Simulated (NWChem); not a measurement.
# BrCl (bromine chloride): TDA-B3LYP/def2-SVP

Wanted: the excited states of BrCl (bromine chloride). 

Program for the calculation: NWChem 7.3.0.

1 further run of the same task is left out (set aside as unsound or not needed).

**What was measured.**

From NIST CCCBDB, for the gas: dipole moment 0.52 D.

The results are compared with them further down.

## Step 1: The structure to begin with

BrCl has 2 atoms, charge 0, and is taken as a singlet. As SMILES, `ClBr`. Geometry: the measured bond length.

Bond lengths: Cl1–Br2 2.136 Å.

## Step 2: The vertical excitations at TDA-B3LYP/def2-SVP

File job.nw:

```
start job
memory 2200 mb
charge 0
geometry units angstrom noautosym nocenter noautoz
  Cl       0.000000       0.000000       0.000000
  Br       0.000000       0.000000       2.136065
end
basis spherical bse
  * library def2-SVP
end
dft
  xc b3lyp
  grid lebedev 35 6
  convergence energy 1e-08
  maxiter 100
  mulliken
  noprint "final vectors analysis"
end
tddft
  cis
  nroots 4
  notriplet
end
task tddft energy
```

Started as:

```sh
$ nwchem job.nw > job.out
```

Log:

```text
[...]
          Wavefunction type:  closed shell.
          No. of atoms     :     2
          No. of electrons :    52
[...]
          Charge           :     0
          Spin multiplicity:     1
[...]
          AO basis - number of functions:    50
[...]
              XC Information
              --------------
                         B3LYP Method XC Potential
                     Hartree-Fock (Exact) Exchange  0.200
                        Slater Exchange Functional  0.800 local
                    Becke 1988 Exchange Functional  0.720 non-local
              Lee-Yang-Parr Correlation Functional  0.810
                  VWN I RPA Correlation Functional  0.190 local
[...]
 d= 0,ls=0.0,diis     1  -3033.8842724866 -3.18D+03  1.23D-02  3.06D-01     0.5
[...]
 d= 0,ls=0.0,diis     8  -3033.9099468971 -9.36D-10  2.97D-06  2.68D-08     2.0
         Total DFT energy =    -3033.909946897129
      One electron energy =    -4510.056852325807
           Coulomb energy =     1448.363642830792
    Exchange-Corr. energy =     -119.618835725348
 Nuclear repulsion energy =      147.402098323235
[...]
      Total Density - Mulliken Population Analysis
     ---------------------------------------------
    Atom       Charge   Shell Charges
 -----------   ------   -------------------------------------------------------
    1 Cl  17    17.06   2.00  1.99  1.30  0.68  5.93  2.12  3.02  0.03
    2 Br  35    34.94   2.00  2.00  1.99  1.50  0.48  6.00  5.97  2.32  2.62  8.19  1.75  0.12
[...]
  Root   1 singlet a              0.118687777 a.u.                3.2297 eV
[...]
     Dipole Oscillator Strength                    0.0000242729
[...]
     Total Oscillator Strength                     0.0000242738
[...]
  Root   2 singlet a              0.118687777 a.u.                3.2297 eV
[...]
  Root   3 singlet a              0.208635582 a.u.                5.6773 eV
[...]
     Dipole Oscillator Strength                    0.0002498854
[...]
     Total Oscillator Strength                     0.0002508072
[...]
  Root   4 singlet a              0.208635582 a.u.                5.6773 eV
[...]
     Dipole Oscillator Strength                    0.0002498854
[...]
     Total Oscillator Strength                     0.0002508072
[...]
```

Wall time 8.1 s (1 thread of Intel Xeon 6975P-C (Granite Rapids), shared host); peak memory 0.099 GiB.

The roots found:

```
excited state  energy (eV)  strength      label
            1        3.230    0.0000  singlet a
            2        3.230    0.0000  singlet a
            3        5.677    0.0002  singlet a
            4        5.677    0.0002  singlet a
```

## Step 3: Summary of results

Level: TDA-B3LYP/def2-SVP.

```
                                               quantity           value
                      ground-state or mean-field energy  -3033.90995 Eh
dipole moment (of the density that the program reports)          0.49 D
                       lowest singlet excitation energy         3.23 eV
```

In words: Experiment gives 0.52 D for the dipole moment (NIST CCCBDB), so the computed value is 0.03 D (6 %) too low.
